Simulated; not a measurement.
**TiC: energy landscapes**

Aim: for TiC, see what random moves of the atoms cost and map the energy of atom 2 (C) over a plane.

Computed with an electronic-structure code (DFT PBE, scalar-relativistic, plane waves, PAW, unless a step's input says otherwise).

### 1 The structure to begin with

It takes space group Fm-3m (No. 225, cubic). The conventional cell has a = 4.328 Å, b = 4.328 Å, c = 4.328 Å, α = 90.00°, β = 90.00°, γ = 90.00°. Around Ti (site symmetry m-3m) lie 6 C at 2.16 Å. C (site symmetry m-3m) is surrounded by 6 Ti at 2.16 Å.

As a file:

```
CELL_PARAMETERS angstrom
4.32800 0.00000 0.00000
0.00000 -4.32800 0.00000
0.00000 0.00000 -4.32800
ATOMIC_POSITIONS crystal
Ti 0.00000 0.50000 0.50000
Ti 0.50000 0.00000 0.50000
Ti 0.50000 0.50000 0.00000
Ti 0.00000 0.00000 0.00000
C 0.50000 0.00000 0.00000
C 0.00000 0.50000 0.00000
C 0.00000 0.00000 0.50000
C 0.50000 0.50000 0.50000
```

The cell is taken as given, not relaxed at this level.

### 2 The undisturbed cell

input.yaml

```yaml
crystal:
  lattice:
    - [4.328, 0.0, 0.0]
    - [0.0, -4.328, 0.0]
    - [0.0, 0.0, -4.328]
  atoms:
    - { symbol: Ti, position: [0.0, 0.5, 0.5] }
    - { symbol: Ti, position: [0.5, 0.0, 0.5] }
    - { symbol: Ti, position: [0.5, 0.5, 0.0] }
    - { symbol: Ti, position: [0.0, 0.0, 0.0] }
    - { symbol: C, position: [0.5, 0.0, 0.0] }
    - { symbol: C, position: [0.0, 0.5, 0.0] }
    - { symbol: C, position: [0.0, 0.0, 0.5] }
    - { symbol: C, position: [0.5, 0.5, 0.5] }
basis:
  ecutwfc: 420
kpoints:
  mp_grid: { grid: [12, 12, 12] }
hamiltonian:
  xc: pbe
scf:
  occupations: { method: gaussian, width: 0.15 }
output:
  forces: true
  stress: true
  eigenvalues: true
```

Command:

```console
$ dft run input.yaml --threads 1 --pin off --max-ram 2560MiB --backend cpu --events-out ev --progress --plain --runs-dir out
```

What it wrote (excerpt; [...] marks lines left out):

```text
Warning: RAYON_NUM_THREADS=1 ignored (pool sized by the plan → 1); use --threads N
[...]
Pseudopotentials: kind: paw
Pseudopotential: Ti, paw, valence charge 12, recommended cutoff 420 eV (normal), Ti.paw
Pseudopotential: C, paw, valence charge 4, recommended cutoff 420 eV (normal), C.paw
Functional definition: PBE
[...]
Crystal: 8 atoms, lattice volume = 81.070 Å³
Basis set: ecut = 420 eV, 1575 PW (Γ), exchange–correlation on 60×60×60 points (8 copies of the dense FFT grid, shifted against one another)
Bands: 40, of which v1, the nominal top of the filled ones, is band 32 counted from 1 (31 counted from 0)
Symmetry: 192 space group operations
Space group: Fm-3m (ITA 225), of the structure as read, at distance tolerance 4.3e-5 Å
k-points: 84 of 1728
[...]
SCF iter   1: F=—  HF=-11009.095344 eV  |F-HF|=—  |Δ(HF+E_count)|=         —  Δρ=3.83e-3  dr2=8.64e-3  ethr=1.77e-3  ⟨swp⟩=4.0  Hψ=11992  notcnv=0
[...]
SCF iter   6: F=-11009.093338 eV  HF=-11009.093338 eV  |F-HF|=1.90e-9  |Δ(HF+E_count)|=   5.29e-8  Δρ=2.20e-6  dr2=1.73e-9  ethr=1.56e-10  ⟨swp⟩=7.1  Hψ=11190  notcnv=0
[...]
SCF converged after 6 iterations
Free energy (F): -11009.093338 eV
[...]
E sigma→0 (E₀):  -11009.085562 eV
Entropy (-TS):   -0.015552 eV (-1.944 meV/atom)
Fermi energy:    14.747991 eV
[...]
--- Forces (eV/Å), atoms counted from 1 ---
  atom   1  Ti     0.00000000     0.00000000     0.00000000
  atom   2  Ti     0.00000000     0.00000000     0.00000000
  atom   3  Ti     0.00000000     0.00000000     0.00000000
  atom   4  Ti     0.00000000     0.00000000    -0.00000000
  atom   5  C     -0.00000000    -0.00000000    -0.00000000
  atom   6  C     -0.00000000    -0.00000000     0.00000000
  atom   7  C     -0.00000000    -0.00000000    -0.00000000
  atom   8  C     -0.00000000    -0.00000000    -0.00000000
[...]
--- Stress (GPa, compression-positive) ---
        0.867748       0.000000       0.000000
       -0.000000       0.867748      -0.000000
       -0.000000      -0.000000       0.867748
  P = ⅓ Tr σ = 0.8677 GPa (8.677 kbar)
--- Band table (eV; the first three rows and the last of 84) ---
[...]
```

Wall time 11 s (1 thread of Arm Neoverse V2, shared host); peak memory 0.46 GiB.

The cell is repeated 4 times, 8 atoms in all. The reference gives a free energy of -11009.0933 eV, pressure 0.87 GPa, largest force 0.000 eV/Å and gap on the mesh none (metal).

### 3 The scan: random displacements

All atoms are moved at random with no net shift, in some cells together with a random strain.

### 4 Point rms move = 0.154 Å

input.yaml

```yaml
crystal:
  lattice:
    - [4.328, 0.0, 0.0]
    - [0.0, -4.328, 0.0]
    - [0.0, 0.0, -4.328]
  atoms:
    - { symbol: Ti, position: [-0.023051819, 0.4745764621, 0.4644257225] }
    - { symbol: Ti, position: [0.5018799571, -0.0076963868, 0.5071811647] }
    - { symbol: Ti, position: [0.4860427961, 0.4768122377, 0.0048489135] }
    - { symbol: Ti, position: [0.0275468677, 0.0045667382, -0.0006563009] }
    - { symbol: C, position: [0.5340525691, 0.0234001561, 0.0396361619] }
    - { symbol: C, position: [-0.0174781458, 0.5115191857, -0.0327883366] }
    - { symbol: C, position: [-0.006308698, 0.0137364413, 0.5285760336] }
    - { symbol: C, position: [0.4973164728, 0.5030851657, 0.4887766411] }
basis:
  ecutwfc: 420
kpoints:
  mp_grid: { grid: [12, 12, 12] }
hamiltonian:
  xc: pbe
scf:
  occupations: { method: gaussian, width: 0.15 }
output:
  forces: true
  stress: true
  eigenvalues: true
```

Command:

```console
$ dft run input.yaml --threads 1 --pin off --max-ram 2560MiB --backend cpu --events-out ev --progress --plain --runs-dir out
```

What it wrote (excerpt; [...] marks lines left out):

```text
Warning: RAYON_NUM_THREADS=1 ignored (pool sized by the plan → 1); use --threads N
[...]
[... 4 set-up lines as earlier in the session ...]
[...]
Crystal: 8 atoms, lattice volume = 81.070 Å³
Basis set: ecut = 420 eV, 1575 PW (Γ), exchange–correlation on 60×60×60 points (8 copies of the dense FFT grid, shifted against one another)
Bands: 40, of which v1, the nominal top of the filled ones, is band 32 counted from 1 (31 counted from 0)
Symmetry: 1 space group operations
Space group: P1 (ITA 1), of the structure as read, at distance tolerance 4.3e-5 Å
k-points: 868 of 1728 (time reversal used)
[...]
SCF converged after 6 iterations
Free energy (F): -11007.784023 eV
[...]
E sigma→0 (E₀):  -11007.777464 eV
Entropy (-TS):   -0.013117 eV (-1.640 meV/atom)
Fermi energy:    14.809274 eV
[...]
--- Forces (eV/Å), atoms counted from 1 ---
  atom   1  Ti     1.19642012    -2.21964104    -2.22483151
  atom   2  Ti     0.01488830    -0.16510200    -0.18744659
  atom   3  Ti     0.93308003    -2.34339762     0.75059016
  atom   4  Ti    -1.68728579     0.62841546    -0.03628591
  atom   5  C     -1.61656187     1.75384748     1.88452907
  atom   6  C      0.95493869     0.73468625    -1.34715774
  atom   7  C      0.58501479     1.17387818     1.60453611
  atom   8  C     -0.38049121     0.43726659    -0.44394688
[...]
--- Stress (GPa, compression-positive) ---
        2.091299      -0.920464       0.967421
       -0.920464       9.914857       0.394012
        0.967420       0.394014       4.448521
  P = ⅓ Tr σ = 5.4849 GPa (54.849 kbar)
--- Band table (eV; the first three rows and the last of 868) ---
[...]
```

Wall time 3.2 min (1 thread of Arm Neoverse V2, shared host); peak memory 2 GiB.

### 5 At rms move = 0.171 Å

input.yaml

```yaml
crystal:
  lattice:
    - [4.5447347906, -0.0548499126, 0.0514364621]
    - [0.0548499126, -4.2864195242, -0.0515518133]
    - [-0.0514364621, -0.0515518133, -4.2080684582]
  atoms:
    - { symbol: Ti, position: [-0.0186918608, 0.4874735357, 0.4895393822] }
    - { symbol: Ti, position: [0.5070633339, 0.0109987612, 0.5397520505] }
    - { symbol: Ti, position: [0.5041899783, 0.531304062, -0.0293230102] }
    - { symbol: Ti, position: [0.0206172884, -0.0231483063, 0.0083736512] }
    - { symbol: C, position: [0.5269774834, -0.0232222095, 0.0369711926] }
    - { symbol: C, position: [0.0281909596, 0.5078225415, -0.0237879243] }
    - { symbol: C, position: [-0.0277776714, 0.0022517737, 0.5034483531] }
    - { symbol: C, position: [0.4594304887, 0.5065198417, 0.475026305] }
basis:
  ecutwfc: 420
kpoints:
  mp_grid: { grid: [12, 12, 12] }
hamiltonian:
  xc: pbe
scf:
  occupations: { method: gaussian, width: 0.15 }
output:
  forces: true
  stress: true
  eigenvalues: true
  write_density: true
  write_potential: true
  elf: true
  volumetric_format: npy
```

Command:

```console
$ dft run input.yaml --threads 1 --pin off --max-ram 2560MiB --backend cpu --events-out ev --progress --plain --runs-dir out
```

What it wrote:

```text
Warning: RAYON_NUM_THREADS=1 ignored (pool sized by the plan → 1); use --threads N
Engine: dft, aarch64-unknown-linux-gnu
[... 4 set-up lines as earlier in the session ...]
  parameter kappa = 0.804
  parameter beta = 0.06672455060314922
  exchange = pbe_x(kappa = kappa, mu = beta*pi^2/3)
  correlation = pbe_c(beta = beta)
Crystal: 8 atoms, lattice volume = 81.939 Å³
Basis set: ecut = 420 eV, 1595 PW (Γ), exchange–correlation on 64×60×60 points (8 copies of the dense FFT grid, shifted against one another)
Bands: 40, of which v1, the nominal top of the filled ones, is band 32 counted from 1 (31 counted from 0)
[... 2 set-up lines as earlier in the session ...]
k-points: 868 of 1728 (time reversal used)
Non-local potential: Ti, projectors of the file, l = 0: 3, l = 1: 2, l = 2: 3, l = 3: 1
Non-local potential: C, projectors of the file, l = 0: 2, l = 1: 2, l = 2: 1
PAW form: soft (Blöchl's): semilocal exchange-correlation on the pseudo side does not see the compensation charge
PAW one-centre angular grid: Ti, 590 points (default); XC on 64 Gauss nodes
PAW one-centre angular grid: C, 110 points (default); XC on 64 Gauss nodes
Initial density: superposition of atomic densities (neutral atoms: chi_scale 0, normalization atom), corrected by the library's trained network
Initial wavefunctions: pseudopotential atomic-orbital guess
Functional: x = pbe(κ = 0.804, μ = 0.2195149727645171), c = pbe(β = 0.06672455060314922)
SCF iter   1: F=—  HF=-11007.265860 eV  |F-HF|=—  |Δ(HF+E_count)|=         —  Δρ=4.87e-3  dr2=1.68e-2  ethr=1.77e-3  ⟨swp⟩=4.0  Hψ=127002  notcnv=0
preconditioner: auto → Kerker (q_TF=auto, 2.618 Å⁻¹)  [metal: Δε(μ)=0.005 eV  Ē_g=6.596 eV  σ=0.150 eV  W_gap=0.02  n_scr=26 (ndim 8)  ℏωp=23.2 eV  f_vac=0.000  D(μ)=1.06/eV (n_scr^D=6)]
SCF iter   2: F=—  HF=-11007.262826 eV  |F-HF|=—  |Δ(HF+E_count)|=   3.03e-3  Δρ=2.25e-3  dr2=3.13e-3  ethr=2.63e-5  ⟨swp⟩=2.0  Hψ=46134  notcnv=0
SCF iter   3: F=—  HF=-11007.262509 eV  |F-HF|=—  |Δ(HF+E_count)|=   3.18e-4  Δρ=6.58e-4  dr2=3.56e-4  ethr=4.89e-6  ⟨swp⟩=2.2  Hψ=41412  notcnv=0
SCF iter   4: F=—  HF=-11007.262463 eV  |F-HF|=—  |Δ(HF+E_count)|=   4.56e-5  Δρ=1.49e-4  dr2=1.74e-5  ethr=5.56e-7  ⟨swp⟩=2.0  Hψ=44003  notcnv=0
SCF iter   5: F=—  HF=-11007.262494 eV  |F-HF|=—  |Δ(HF+E_count)|=   3.10e-5  Δρ=3.55e-5  dr2=9.16e-7  ethr=2.72e-8  ⟨swp⟩=2.1  Hψ=45246  notcnv=0
SCF iter   6: F=-11007.262494 eV  HF=-11007.262494 eV  |F-HF|=2.69e-8  |Δ(HF+E_count)|=   9.44e-9  Δρ=8.37e-6  dr2=6.19e-8  ethr=1.56e-10  ⟨swp⟩=12.4  Hψ=217802  notcnv=0
SCF 1 converged in 6 iterations: F = -11007.262494 eV  dr2 = 6.19e-8
SCF converged after 6 iterations
Free energy (F): -11007.262494 eV
Harris-Foulkes:  -11007.262494 eV  (|F-HF|=2.69e-8)
Internal energy: -11007.250569 eV  (E = F + TS)
E sigma→0 (E₀):  -11007.256531 eV
Entropy (-TS):   -0.011925 eV (-1.491 meV/atom)
Fermi energy:    14.588935 eV
--- Per-component energies (eV) ---
  E_band       = -450.298547
  E_kinetic    = 1451.993403
  E_local      = -3171.279356  (includes V_loc(G=0)·N_el)
  E_nonlocal   = 129.691888
  E_hartree    = 1289.060114
  E_xc         = -589.743681
  E_vxc        = -736.459413  (∫ρ·V_xc dr)
  E_paw        = -4581.917184  (= ΣΔE_a)
  E_vpaw       = -702.360531  (= ΣTr[D̂ρ^β])
  E_aug_tail   = 0.000531  (compensation charges beyond the density's cutoff)
  E_ewald      = -5535.056283
  E_smearing   = -0.011925  (= −TS)
  E_closure    = 0.000000  (closes the sum)
  Σ components = -11007.262494   (vs F -11007.262494, Δ=0.00e0)
--- Forces (eV/Å), atoms counted from 1 ---
  atom   1  Ti     1.23946599    -0.38468295    -0.21862960
  atom   2  Ti    -0.21916376    -0.27593561     2.66040333
  atom   3  Ti    -0.45954145     3.09811516    -1.94770931
  atom   4  Ti    -1.17551844    -1.73392436     0.27674385
  atom   5  C     -0.86394438    -1.93458706     1.45365562
  atom   6  C     -1.10735862     0.82504027    -1.00010679
  atom   7  C      0.90445697     0.09669467    -0.01969939
  atom   8  C      1.68159930     0.30926709    -1.20467528
  max |Σ_I F_I| component: 1.76e-5 eV/Å
--- Stress (GPa, compression-positive) ---
      -12.205470       3.347112      -1.181339
        3.347113      13.918322      -4.886394
       -1.181339      -4.886396      13.230007
  P = ⅓ Tr σ = 4.9810 GPa (49.810 kbar)
--- Band table (eV; the first three rows and the last of 868) ---
  k-point 0: bands = ["-41.9827", "-41.9081", "-41.8815", "-41.7645", "-18.4983", "-18.4576", "-18.4294", "-18.2492", "-18.2306", "-18.2082", "-18.1821", "-18.1272", "-18.0736", "-18.0280", "-17.9785", "-17.9144", "2.1991", "4.4314", "4.5189", "4.6616", "10.6881", "11.2336", "11.3417", "12.5084", "12.6728", "12.7411", "13.7614", "13.9922", "14.2167", "14.4047", "14.5479", "14.7035", "15.4208", "15.6592", "15.6958", "15.8026", "16.0393", "16.3422", "16.5505", "17.0182"]
  k-point 1: bands = ["-41.9812", "-41.9085", "-41.8823", "-41.7649", "-18.4939", "-18.4528", "-18.4234", "-18.2492", "-18.2311", "-18.2080", "-18.1827", "-18.1292", "-18.0775", "-18.0300", "-17.9834", "-17.9192", "2.2568", "4.4626", "4.5579", "4.6726", "10.6922", "11.1968", "11.2803", "12.3318", "12.5750", "12.7560", "13.7136", "13.8448", "14.1826", "14.4111", "14.5457", "14.7724", "15.2345", "15.5423", "15.6244", "15.8028", "15.9606", "16.1959", "16.4263", "17.3155"]
  k-point 2: bands = ["-41.9767", "-41.9098", "-41.8843", "-41.7660", "-18.4812", "-18.4389", "-18.4056", "-18.2523", "-18.2319", "-18.2081", "-18.1830", "-18.1348", "-18.0882", "-18.0364", "-17.9979", "-17.9321", "2.4258", "4.5241", "4.6682", "4.7192", "10.7064", "11.0020", "11.2317", "11.9852", "12.3006", "12.8517", "13.3238", "13.6424", "13.7785", "14.2856", "14.6510", "14.7726", "15.0303", "15.2803", "15.3391", "15.5330", "16.1953", "16.3624", "16.6106", "17.3386"]
  k-point 867: bands = ["-41.9297", "-41.9249", "-41.9041", "-41.7775", "-18.5505", "-18.5286", "-18.5016", "-18.4930", "-18.1515", "-18.1384", "-18.1286", "-18.0368", "-18.0276", "-18.0089", "-17.9633", "-17.9062", "5.4312", "5.5329", "5.5703", "5.8478", "8.7837", "8.8370", "8.8917", "8.9644", "11.4208", "11.5014", "11.6319", "11.6696", "11.7396", "11.9724", "12.0969", "12.2643", "17.0411", "17.2321", "17.2689", "17.3159", "17.4031", "17.4761", "17.5554", "17.7151"]
```

Wall time 4.7 min (1 thread of Arm Neoverse V2, shared host); peak memory 2 GiB.

Density in a lattice plane of the grid's cell (edges 4.55 and 4.21 Å, at 0.002 of the third edge), which holds Ti and C.

Values in e/Å³, 12 rows by 12 columns:
```
7.03 5.30 1.24 0.32 0.44 0.89 1.33 1.20 0.67 0.35 0.56 3.25
1.86 1.25 0.37 0.21 0.30 0.51 0.71 0.62 0.38 0.24 0.27 0.80
0.58 0.43 0.25 0.18 0.24 0.53 0.92 0.66 0.30 0.22 0.29 0.46
0.98 0.65 0.33 0.22 0.45 2.35 4.61 3.05 0.68 0.32 0.51 0.87
1.64 1.09 0.48 0.29 1.13 6.06 9.44 7.11 1.75 0.51 0.89 1.56
1.68 1.30 0.55 0.31 1.24 6.38 9.62 7.21 1.77 0.57 1.09 1.72
1.63 1.04 0.44 0.24 0.50 2.63 4.87 3.00 0.65 0.41 0.84 1.50
0.93 0.60 0.30 0.18 0.22 0.56 0.96 0.63 0.28 0.27 0.47 0.82
0.63 0.47 0.24 0.17 0.24 0.44 0.63 0.55 0.33 0.23 0.27 0.45
2.50 1.85 0.49 0.23 0.37 0.79 1.23 1.10 0.60 0.29 0.29 0.97
7.91 6.37 1.64 0.36 0.53 1.21 1.71 1.60 0.93 0.41 0.60 3.69
9.88 8.52 2.48 0.44 0.57 1.26 1.69 1.63 0.98 0.45 0.93 5.71
```
Columns run along the first of these edges and rows up along the second, over one cell in 12 and 12 even steps from the bottom left corner. Atoms in the plane (fractional): Ti at (0.51, 0.54), Ti at (0.02, 0.01), C at (0.53, 0.04), C at (0.97, 0.50).

ELF in the same plane.

Values, 12 rows by 12 columns:
```
0.51 0.61 0.40 0.18 0.66 0.77 0.70 0.74 0.76 0.40 0.19 0.61
0.48 0.39 0.13 0.18 0.48 0.57 0.58 0.58 0.52 0.27 0.10 0.25
0.37 0.31 0.25 0.20 0.16 0.21 0.30 0.23 0.14 0.21 0.35 0.38
0.77 0.75 0.60 0.20 0.17 0.51 0.61 0.56 0.21 0.26 0.71 0.79
0.45 0.75 0.72 0.21 0.43 0.58 0.15 0.48 0.47 0.33 0.78 0.60
0.05 0.66 0.74 0.22 0.46 0.56 0.10 0.46 0.47 0.38 0.75 0.22
0.53 0.77 0.72 0.23 0.19 0.56 0.64 0.57 0.21 0.37 0.76 0.60
0.76 0.70 0.53 0.22 0.10 0.21 0.33 0.22 0.11 0.30 0.65 0.76
0.32 0.25 0.16 0.18 0.36 0.51 0.57 0.56 0.43 0.25 0.28 0.32
0.54 0.48 0.17 0.16 0.63 0.80 0.77 0.77 0.73 0.37 0.09 0.29
0.40 0.56 0.49 0.18 0.68 0.70 0.29 0.42 0.76 0.46 0.20 0.63
0.03 0.32 0.60 0.20 0.68 0.65 0.18 0.36 0.77 0.47 0.34 0.65
```
Columns run along the first of these edges and rows up along the second, over one cell in 12 and 12 even steps from the bottom left corner. Atoms in the plane (fractional): Ti at (0.51, 0.54), Ti at (0.02, 0.01), C at (0.53, 0.04), C at (0.97, 0.50).

Both are smooth fields of the valence electrons: close to the nuclei they are not physical.

Maxima of ELF outside the ion cores: 0.82 in the shell around C, 0.7 Å from C; 0.82 beside C, off the lines to its neighbours, 0.7 Å from C; 0.82 on the C–Ti line, 0.7 Å from C.

### 6 All points together

All points in order; energies are free energies above the reference cell:

```csv
rms move (Å),ΔE (meV/atom),largest force (eV/Å),shortest distance (Å),pressure (GPa)
0.000,0.0,0.00,2.16,0.9
0.154,163.7,3.36,1.98,5.5
0.171,228.9,3.69,1.94,5.0
```

### 7 The reference cell

Reference values: F = -2752.2735 eV; pressure 0.88 GPa; largest force 0.000 eV/Å; gap on the mesh none (metal). It was computed beforehand with the settings of the runs below.

### 8 Setting up an energy map of one atom

Atom 2 (C) is moved by p along (0.707, 0.707, 0.000) and q along (0.000, 0.000, 1.000) (Å), all else fixed; its images in the other cells move with it. Points alike by symmetry are run once.

### 9 At p = -0.200, q = -0.200

input.yaml

```yaml
crystal:
  lattice:
    - [0.0, 2.164, 2.164]
    - [2.164, 0.0, 2.164]
    - [2.164, 2.164, 0.0]
  atoms:
    - { symbol: Ti, position: [0.0, 0.0, 0.0] }
    - { symbol: C, position: [0.4537892791, 0.4537892791, 0.4808588927] }
basis:
  ecutwfc: 420
kpoints:
  mp_grid: { grid: [18, 18, 18] }
hamiltonian:
  xc: pbe
scf:
  occupations: { method: gaussian, width: 0.15 }
output:
  forces: true
  stress: true
  eigenvalues: true
```

Command:

```console
$ dft run input.yaml --threads 1 --pin off --max-ram 2560MiB --backend cpu --events-out ev --progress --plain --runs-dir out
```

What it wrote (excerpt; [...] marks lines left out):

```text
Warning: RAYON_NUM_THREADS=1 ignored (pool sized by the plan → 1); use --threads N
[...]
[... 4 set-up lines as earlier in the session ...]
[...]
Crystal: 2 atoms, lattice volume = 20.268 Å³
Basis set: ecut = 420 eV, 411 PW (Γ), exchange–correlation on 48×48×48 points (8 copies of the dense FFT grid, shifted against one another)
Bands: 12, of which v1, the nominal top of the filled ones, is band 8 counted from 1 (7 counted from 0)
Symmetry: 2 space group operations
Space group: Cm (ITA 8), of the structure as read, at distance tolerance 2.7e-5 Å
k-points: 1550 of 5832 (time reversal used)
[...]
SCF iter   1: F=—  HF=-2751.940352 eV  |F-HF|=—  |Δ(HF+E_count)|=         —  Δρ=2.87e-3  dr2=9.38e-4  ethr=1.77e-3  ⟨swp⟩=4.3  Hψ=92538  notcnv=0
[...]
SCF iter   6: F=-2751.940070 eV  HF=-2751.940070 eV  |F-HF|=5.32e-11  |Δ(HF+E_count)|=  6.19e-10  Δρ=9.10e-7  dr2=1.04e-10  ethr=8.01e-12  ⟨swp⟩=1.8  Hψ=56082  notcnv=0
[...]
SCF converged after 6 iterations
Free energy (F): -2751.940070 eV
[...]
E sigma→0 (E₀):  -2751.939975 eV
Entropy (-TS):   -0.000189 eV (-0.095 meV/atom)
Fermi energy:    14.825210 eV
[...]
--- Forces (eV/Å), atoms counted from 1 ---
  atom   1  Ti    -1.05746033    -1.05746033    -1.77963186
  atom   2  C      1.05746693     1.05746693     1.77963261
[...]
--- Stress (GPa, compression-positive) ---
        7.756396      -2.531477      -3.432019
       -2.531477       7.756396      -3.432019
       -3.432020      -3.432020      14.435947
  P = ⅓ Tr σ = 9.9829 GPa (99.829 kbar)
--- Band table (eV; the first three rows and the last of 1550) ---
  k-point 0: bands = ["-41.7670", "-17.8211", "-17.8143", "-17.8140", "2.4022", "14.1150", "14.2793", "14.3937", "15.6438", "15.9660", "18.1743", "18.4078"]
[...]
```

Run time: 28 s. Hardware: 1 thread of Arm Neoverse V2, shared host; peak memory 0.76 GiB.

### 10 At p = -0.200, q = 0.000

input.yaml: that of step 9 with these lines changed.

```diff
@@ -7,3 +7,3 @@
     - { symbol: Ti, position: [0.0, 0.0, 0.0] }
-    - { symbol: C, position: [0.4537892791, 0.4537892791, 0.4808588927] }
+    - { symbol: C, position: [0.5, 0.5, 0.4346481718] }
 basis:
```

Command:

```console
$ dft run input.yaml --threads 1 --pin off --max-ram 2560MiB --backend cpu --events-out ev --progress --plain --runs-dir out
```

What it wrote (excerpt; [...] marks lines left out):

```text
[...]
SCF converged after 6 iterations
Free energy (F): -2752.097691 eV
[...]
E sigma→0 (E₀):  -2752.096754 eV
Entropy (-TS):   -0.001874 eV (-0.937 meV/atom)
Fermi energy:    14.844505 eV
[...]
--- Forces (eV/Å), atoms counted from 1 ---
  atom   1  Ti    -1.21972553    -1.21972553     0.00000000
  atom   2  C      1.21974373     1.21974373     0.00000000
[...]
--- Stress (GPa, compression-positive) ---
        7.678404      -2.873919      -0.000000
       -2.873919       7.678404       0.000000
       -0.000000       0.000000       1.360592
  P = ⅓ Tr σ = 5.5725 GPa (55.725 kbar)
--- Band table (eV; the first three rows and the last of 865) ---
  k-point 0: bands = ["-41.7872", "-17.8346", "-17.8261", "-17.8253", "2.3654", "14.5360", "14.6709", "15.0262", "15.4188", "16.2016", "17.3197", "17.8501"]
[...]
```

Wall time 16 s (1 thread of Arm Neoverse V2, shared host); peak memory 0.55 GiB.

[end of part 1 of 2]
